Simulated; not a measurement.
# InTe: stress in a strained cell

InTe is deformed so: xy engineering shear strain of -1.5 %. What stress and forces result, by LAPW, PAW and all-electron datasets made for the crystal?

Method: DFT PBE, scalar-relativistic.

### Step 1. The starting structure

The structure is cubic, space group Fm-3m (No. 225). Conventional cell: a = 5.770 Å, b = 5.770 Å, c = 5.770 Å, α = 90.00°, β = 90.00°, γ = 90.00°. In (site symmetry m-3m) is surrounded by 6 Te at 2.88 Å. Te (site symmetry m-3m) has 6 In at 2.88 Å as nearest neighbours.

Coordinates:

```
In Te
1.0
     0.00000    2.88500    2.88500
     2.88500    0.00000    2.88500
     2.88500    2.88500    0.00000
In Te
1 1
Direct
  0.00000 0.00000 0.00000
  0.50000 0.50000 0.50000
```

Atoms are numbered in the order of the input: In1, Te2.

### Step 2. The deformed structure

Space group Fm-3m before, Immm after.

### Step 3. Full-potential LAPW

input.yaml

```yaml
crystal:
  lattice:
    - [-0.0216375, 2.885, 2.885]
    - [2.885, -0.0216375, 2.885]
    - [2.8633625, 2.8633625, 0.0]
  atoms:
    - { symbol: In, position: [0.0, 0.0, 0.0] }
    - { symbol: Te, position: [0.5, 0.5, 0.5] }
kpoints:
  mp_grid: { grid: [10, 10, 10] }
scf:
  occupations: { method: fermi_dirac, width: 0.03 }
hamiltonian:
  xc: pbe
  pseudopotentials: { kind: all_electron, lapw: { basis_error: 0.0005 } }
output:
  forces: true
  stress: true
  eigenvalues: true
```

Run with:

```
$ dft run input.yaml --threads 1 --pin off --max-ram 2048MiB --backend cpu --events-out ev --progress --plain --runs-dir out
```

Log:

```text
LAPW: plane waves up to 8.167 Å⁻¹, error target 5.0e-4 eV per atom; small_component_spin mean_spin; In in spheres of 1.454 Å, 21 of its electrons in bands, Dirac shells []; Te in spheres of 1.431 Å, 24 of its electrons in bands, Dirac shells []
Engine: dft
Pseudopotentials: kind: all_electron
Pseudopotential: In, LAPW, valence charge 21, Koelling and Harmon's equation, gaussian nucleus
Pseudopotential: Te, LAPW, valence charge 24, Koelling and Harmon's equation, gaussian nucleus
Functional definition: PBE
  parameter kappa = 0.804
  parameter beta = 0.06672455060314922
  exchange = pbe_x(kappa = kappa, mu = beta*pi^2/3)
  correlation = pbe_c(beta = beta)
Crystal: 2 atoms, lattice volume = 48.022 Å³
Basis set: ecut = 254.1248844149322 eV, 443 PW (Γ), exchange–correlation at level 2
Bands: 27, of which v1, the nominal top of the filled ones, is band 23 counted from 1 (22 counted from 0)
Symmetry: 8 space group operations
Space group: Immm (ITA 71), of the structure as read, at distance tolerance 3.6e-5 Å
k-points: 171 of 1000
Non-local potential: In, projectors of the file, none
Non-local potential: Te, projectors of the file, none
Initial density: superposition of atomic densities (chi_scale 0.1, normalization cell, long waves kept (reshape's long-wave potential 0.00 eV rms))
Initial wavefunctions: plane waves of lowest kinetic energy (no species holds an atomic orbital)
Functional: x = pbe(κ = 0.804, μ = 0.2195149727645171), c = pbe(β = 0.06672455060314922)
iter 1 solved again at ethr=3.34e-4 eV; its pass at ethr=1.00e-1 eV (dr2=1.50e-1 eV) is discarded
SCF iter   1: F=—  HF=-344930.320847 eV  |F-HF|=—  |Δ(HF+E_count)|=         —  Δρ=1.46e-2  dr2=1.51e-1  ethr=3.34e-4  ⟨swp⟩=3.0  Hψ=30235  notcnv=0
preconditioner: auto → none  [insulator: Δε(μ)=0.128 eV  Ē_g=14.985 eV  σ=0.030 eV  W_gap=0.57  n_scr=14 (ndim 8)  ℏωp=23.4 eV  f_vac=0.000  D(μ)=0.23/eV (n_scr^D=0)  ε∞_Penn≈3.4]
iter 2 solved again at ethr=2.66e-5 eV; its pass at ethr=3.34e-4 eV (dr2=1.20e-2 eV) is discarded
SCF iter   2: F=—  HF=-344930.270309 eV  |F-HF|=—  |Δ(HF+E_count)|=   5.05e-2  Δρ=5.57e-3  dr2=1.20e-2  ethr=2.66e-5  ⟨swp⟩=2.0  Hψ=23743  notcnv=0
SCF iter   3: F=—  HF=-344930.269472 eV  |F-HF|=—  |Δ(HF+E_count)|=   8.37e-4  Δρ=2.86e-3  dr2=3.57e-3  ethr=2.66e-5  ⟨swp⟩=2.0  Hψ=13681  notcnv=0
SCF iter   4: F=—  HF=-344930.270307 eV  |F-HF|=—  |Δ(HF+E_count)|=   8.35e-4  Δρ=4.14e-4  dr2=8.11e-5  ethr=7.94e-6  ⟨swp⟩=2.1  Hψ=13952  notcnv=0
SCF iter   5: F=—  HF=-344930.270340 eV  |F-HF|=—  |Δ(HF+E_count)|=   3.26e-5  Δρ=3.46e-5  dr2=6.27e-7  ethr=1.80e-7  ⟨swp⟩=2.8  Hψ=13757  notcnv=0
SCF iter   6: F=-344930.270341 eV  HF=-344930.270341 eV  |F-HF|=1.78e-8  |Δ(HF+E_count)|=   1.07e-6  Δρ=6.38e-6  dr2=1.60e-8  ethr=1.39e-9  ⟨swp⟩=3.0  Hψ=14242  notcnv=0
SCF 1 converged in 6 iterations: F = -344930.270341 eV  dr2 = 1.60e-8
SCF converged after 6 iterations
Free energy (F): -344930.270341 eV
Harris-Foulkes:  -344930.270341 eV  (|F-HF|=1.78e-8)
Internal energy: -344930.269518 eV  (E = F + TS)
E sigma→0 (E₀):  -344930.269929 eV
Entropy (-TS):   -0.000823 eV (-0.411 meV/atom)
Fermi energy:    16.704963 eV
--- Per-component energies (eV) ---
  E_band       = -1498.906641
  E_kinetic    = 363259.037709
  E_xc         = -9148.104133
  E_electrostatic = -699041.203094  (all electrons and nuclei)
  E_smearing   = -0.000823  (= −TS)
  E_closure    = 0.000000  (closes the sum)
  E_atoms      = -344924.661949  (free atoms, spherical and without spin; not in F)
  Σ components = -344930.270341   (vs F -344930.270341, Δ=0.00e0)
  Basis errors (estimates in eV, not in F): energy 1.8e-4 per atom: plane waves 1.6e-4 (8.7e-5 summed), levels above the bands 2.1e-81, relativity 1.3e-8, radial functions 1.6e-5, core shells 4.3e-8; eigenvalues (radial functions only) 7.8e-7; not estimated: angular momenta, meshes, grids; target (lapw.basis_error) 5.0e-4; muffin-tin radii In 1.454 Å, Te 1.431 Å
--- Forces (eV/Å), atoms counted from 1 ---
  atom   1  In     0.00000000     0.00000000    -0.00000000
  atom   2  Te     0.00000000     0.00000000     0.00000000
  max |Σ_I F_I| component: 1.58e-30 eV/Å
--- Stress (GPa, compression-positive) ---
       19.732374       0.267267       0.000000
        0.267267      19.732374       0.000000
        0.000000       0.000000      19.692561
  P = ⅓ Tr σ = 19.7191 GPa (197.191 kbar)
--- Band table (eV; the first three rows and the last of 171) ---
  k-point 0: bands = ["-143.6576", "-99.4882", "-93.7047", "-93.7025", "-93.7003", "-57.9795", "-57.9785", "-57.9777", "-21.0677", "-21.0673", "-21.0590", "-21.0566", "-21.0549", "1.3287", "1.3289", "1.3663", "1.3675", "1.3691", "2.2774", "14.3519", "14.4377", "14.5276", "15.3054", "21.7464", "21.8634", "21.9758", "22.2495"]
  k-point 1: bands = ["-143.6576", "-99.4882", "-93.7047", "-93.7025", "-93.7003", "-57.9795", "-57.9786", "-57.9777", "-21.0677", "-21.0672", "-21.0587", "-21.0563", "-21.0548", "1.3220", "1.3227", "1.3673", "1.3707", "1.3722", "2.3918", "13.1242", "14.3747", "14.4852", "16.4728", "21.0516", "21.3294", "21.3662", "22.1491"]
  k-point 2: bands = ["-143.6576", "-99.4882", "-93.7047", "-93.7025", "-93.7003", "-57.9796", "-57.9786", "-57.9777", "-21.0675", "-21.0670", "-21.0581", "-21.0556", "-21.0543", "1.3019", "1.3041", "1.3635", "1.3842", "1.3855", "2.7248", "11.4208", "14.4492", "14.5430", "17.4098", "20.1421", "20.1711", "20.2967", "22.1522"]
  k-point 170: bands = ["-143.6576", "-99.4882", "-93.7047", "-93.7025", "-93.7003", "-57.9796", "-57.9788", "-57.9778", "-21.0691", "-21.0653", "-21.0580", "-21.0543", "-21.0504", "0.8882", "1.3267", "1.3645", "1.4526", "1.4536", "5.2002", "9.7399", "12.1662", "12.2530", "12.3684", "18.5678", "24.5199", "24.5400", "26.0622"]
```

Run time: 52 s. Hardware: 1 thread of Arm Neoverse V1, shared host; peak memory 0.78 GiB.

In short: pressure 19.72 GPa; no gap.

### Step 4. Frozen-core PAW

Changes to input.yaml since step 3:

```diff
@@ -14,3 +14,3 @@
   xc: pbe
-  pseudopotentials: { kind: all_electron, lapw: { basis_error: 0.0005 } }
+  pseudopotentials: { kind: paw }
 output:
@@ -19 +19,6 @@
   eigenvalues: true
+  efg: { contact_densities: true }
+  write_density: true
+  write_potential: true
+  elf: true
+  volumetric_format: npy
```

Run with:

```
$ dft run input.yaml --threads 1 --pin off --max-ram 2048MiB --backend cpu --events-out ev --progress --plain --runs-dir out
```

Log:

```text
In, Te: output.efg is read without spin–orbit coupling, which moves field gradients at and beside such atoms by some per cent and up to a factor of two; PAW files take it under magnetization.noncollinear and magnetization.spin_orbit
Engine: dft
Pseudopotentials: kind: paw
Pseudopotential: In, paw, valence charge 13, recommended cutoff 420 eV (normal)
Pseudopotential: Te, paw, valence charge 16, recommended cutoff 420 eV (normal)
Functional definition: PBE
  parameter kappa = 0.804
  parameter beta = 0.06672455060314922
  exchange = pbe_x(kappa = kappa, mu = beta*pi^2/3)
  correlation = pbe_c(beta = beta)
Crystal: 2 atoms, lattice volume = 48.022 Å³
Basis set: ecut = 420 eV, 941 PW (Γ), exchange–correlation on 60×60×60 points (8 copies of the dense FFT grid, shifted against one another)
Bands: 19, of which v1, the nominal top of the filled ones, is band 15 counted from 1 (14 counted from 0)
Symmetry: 8 space group operations
Space group: Immm (ITA 71), of the structure as read, at distance tolerance 3.6e-5 Å
k-points: 171 of 1000
Non-local potential: In, projectors of the file, l = 0: 2, l = 1: 2, l = 2: 2, l = 3: 2
Non-local potential: Te, projectors of the file, l = 0: 2, l = 1: 2, l = 2: 2, l = 3: 2
PAW form: soft (Blöchl's): semilocal exchange-correlation on the pseudo side does not see the compensation charge
PAW one-centre angular grid: In, 590 points (default); XC on 64 Gauss nodes
PAW one-centre angular grid: Te, 590 points (default); XC on 64 Gauss nodes
Initial density: superposition of atomic densities (neutral atoms: chi_scale 0, normalization atom), corrected by the library's trained network
Initial wavefunctions: pseudopotential atomic-orbital guess
Functional: x = pbe(κ = 0.804, μ = 0.2195149727645171), c = pbe(β = 0.06672455060314922)
SCF iter   1: F=—  HF=-12577.736312 eV  |F-HF|=—  |Δ(HF+E_count)|=         —  Δρ=1.38e-3  dr2=5.72e-4  ethr=1.77e-3  ⟨swp⟩=6.2  Hψ=16929  notcnv=0
preconditioner: auto → none  [insulator: Δε(μ)=0.124 eV  Ē_g=15.267 eV  σ=0.030 eV  W_gap=0.55  n_scr=14 (ndim 8)  ℏωp=23.4 eV  f_vac=0.000  D(μ)=0.25/eV (n_scr^D=0)  ε∞_Penn≈3.3]
SCF iter   2: F=—  HF=-12577.734845 eV  |F-HF|=—  |Δ(HF+E_count)|=   1.47e-3  Δρ=5.97e-4  dr2=1.97e-4  ethr=1.97e-6  ⟨swp⟩=2.1  Hψ=7535  notcnv=0  defer=7
SCF iter   3: F=—  HF=-12577.734831 eV  |F-HF|=—  |Δ(HF+E_count)|=   1.39e-5  Δρ=2.90e-4  dr2=2.38e-5  ethr=6.79e-7  ⟨swp⟩=2.2  Hψ=5037  notcnv=0  defer=7
SCF iter   4: F=—  HF=-12577.734861 eV  |F-HF|=—  |Δ(HF+E_count)|=   2.93e-5  Δρ=9.11e-5  dr2=3.39e-6  ethr=8.22e-8  ⟨swp⟩=2.9  Hψ=5740  notcnv=0  defer=7
SCF iter   5: F=—  HF=-12577.734861 eV  |F-HF|=—  |Δ(HF+E_count)|=   6.45e-7  Δρ=4.88e-5  dr2=8.55e-7  ethr=1.17e-8  ⟨swp⟩=3.0  Hψ=5751  notcnv=0  defer=7
SCF iter   6: F=-12577.734861 eV  HF=-12577.734861 eV  |F-HF|=8.25e-9  |Δ(HF+E_count)|=   4.09e-7  Δρ=5.30e-6  dr2=9.29e-9  ethr=3.45e-10  ⟨swp⟩=7.6  Hψ=22757  notcnv=0
SCF 1 converged in 6 iterations: F = -12577.734861 eV  dr2 = 9.29e-9
SCF converged after 6 iterations
Free energy (F): -12577.734861 eV
Harris-Foulkes:  -12577.734861 eV  (|F-HF|=8.25e-9)
Internal energy: -12577.734039 eV  (E = F + TS)
E sigma→0 (E₀):  -12577.734450 eV
Entropy (-TS):   -0.000822 eV (-0.411 meV/atom)
Fermi energy:    13.495982 eV
--- Per-component energies (eV) ---
  E_band       = -195.471040
  E_kinetic    = 429.228113
  E_local      = -2022.902909  (includes V_loc(G=0)·N_el)
  E_nonlocal   = 57.260682
  E_hartree    = 1115.210949
  E_xc         = -343.300173
  E_vxc        = -208.337101  (∫ρ·V_xc dr)
  E_paw        = -8816.045190  (= ΣΔE_a)
  E_vpaw       = -681.136608  (= ΣTr[D̂ρ^β])
  E_aug_tail   = -0.000146  (compensation charges beyond the density's cutoff)
  E_ewald      = -2997.185365
  E_smearing   = -0.000822  (= −TS)
  E_closure    = -0.000000  (closes the sum)
  Σ components = -12577.734861   (vs F -12577.734861, Δ=0.00e0)
--- Forces (eV/Å), atoms counted from 1 ---
  atom   1  In     0.00000000     0.00000000     0.00000000
  atom   2  Te     0.00000000     0.00000000     0.00000000
  max |Σ_I F_I| component: 6.51e-30 eV/Å
--- Stress (GPa, compression-positive) ---
       19.723150       0.267950       0.000000
        0.267950      19.723150       0.000000
        0.000000       0.000000      19.683443
  P = ⅓ Tr σ = 19.7099 GPa (197.099 kbar)
--- PAW observables at the nuclei: V_zz in 10²¹ V/m², potentials from the cell's mean, atoms counted from 1 ---
  atom   1  In V_zz =    +0.153014   η = 0.8790   by run symmetry: allowed
            electrostatic potential = -7942.988337 V   contact ρ = 1133060.127527 e/Å³
  atom   2  Te V_zz =    -1.305303   η = 0.9813   by run symmetry: allowed
            electrostatic potential = -8652.753170 V   contact ρ = 1468735.988177 e/Å³
--- Band table (eV; the first three rows and the last of 171) ---
  k-point 0: bands = ["-24.2723", "-24.2718", "-24.2639", "-24.2611", "-24.2593", "-1.8725", "-1.8723", "-1.8348", "-1.8337", "-1.8322", "-0.9322", "11.1425", "11.2283", "11.3183", "12.0963", "18.5390", "18.6560", "18.7684", "19.0398"]
  k-point 1: bands = ["-24.2722", "-24.2717", "-24.2636", "-24.2608", "-24.2592", "-1.8792", "-1.8785", "-1.8339", "-1.8304", "-1.8290", "-0.8179", "9.9149", "11.1654", "11.2759", "13.2636", "17.8432", "18.1206", "18.1572", "18.9413"]
  k-point 2: bands = ["-24.2721", "-24.2714", "-24.2630", "-24.2602", "-24.2587", "-1.8994", "-1.8971", "-1.8378", "-1.8169", "-1.8157", "-0.4849", "8.2114", "11.2399", "11.3338", "14.2008", "16.9333", "16.9622", "17.0878", "18.9440"]
  k-point 170: bands = ["-24.2737", "-24.2697", "-24.2625", "-24.2592", "-24.2548", "-2.3146", "-1.8746", "-1.8366", "-1.7486", "-1.7474", "1.9922", "6.5297", "8.9565", "9.0443", "9.1587", "15.3603", "21.3086", "21.3287", "22.8492"]
```

Wall time 13 s (1 thread of Arm Neoverse V1, shared host); peak memory 0.46 GiB.

Result: pressure 19.71 GPa; no gap; Vzz In1 0.15 (η = 0.88), Te2 -1.31 (η = 0.98) (10²¹ V/m²).

The fields are shown in the conventional cell of this run's space group, carried over from its grid by interpolation.

Density in a lattice plane of the grid's cell (edges 4.05 and 5.77 Å, at 0.000 of the third edge), which holds In and Te.

Ten even steps from '0' (0.03 e/Å³) to '9' (16.36 e/Å³):
```
5420000000000024
2100000000000001
0000000000000000
0000000000000000
0000000000000000
0000000000000000
0000000000000000
2200000000000001
7520000000000025
9831000000000138
7520000000000025
2100000000000002
0000000000000000
0000000000000000
0000000000000000
0000000000000000
0000000000000000
2100000000000001
5420000000000024
7631000000000136
```
Columns run along the first of these edges and rows up along the second, over one cell in 16 and 20 even steps from the bottom left corner. Atoms in the plane (fractional): In at (0.00, 0.00), Te at (1.00, 0.50).

ELF in the same plane.

Values, 12 rows by 8 columns:
```
0.07 0.21 0.23 0.16 0.08 0.16 0.23 0.21
0.26 0.23 0.21 0.08 0.04 0.08 0.21 0.23
0.49 0.45 0.24 0.06 0.02 0.06 0.24 0.45
0.54 0.57 0.55 0.17 0.04 0.17 0.55 0.57
0.12 0.34 0.56 0.34 0.08 0.34 0.56 0.34
0.19 0.14 0.52 0.41 0.11 0.41 0.52 0.14
0.12 0.34 0.56 0.34 0.08 0.34 0.56 0.34
0.54 0.57 0.55 0.17 0.04 0.17 0.55 0.57
0.49 0.45 0.24 0.06 0.02 0.06 0.24 0.45
0.26 0.23 0.21 0.08 0.04 0.08 0.21 0.23
0.07 0.21 0.23 0.16 0.08 0.16 0.23 0.21
0.00 0.08 0.26 0.18 0.10 0.18 0.26 0.08
```
Columns run along the first of these edges and rows up along the second, over one cell in 8 and 12 even steps from the bottom left corner. Atoms in the plane (fractional): In at (0.00, 0.00), Te at (1.00, 0.50).

Both are smooth fields of the valence electrons: close to the nuclei they are not physical.

The highest ELF values outside the cores: 0.63 on the Te–In line, 1.2 Å from Te; 0.60 beside Te, off the lines to its neighbours, 1.2 Å from Te.

[end of part 1 of 2]
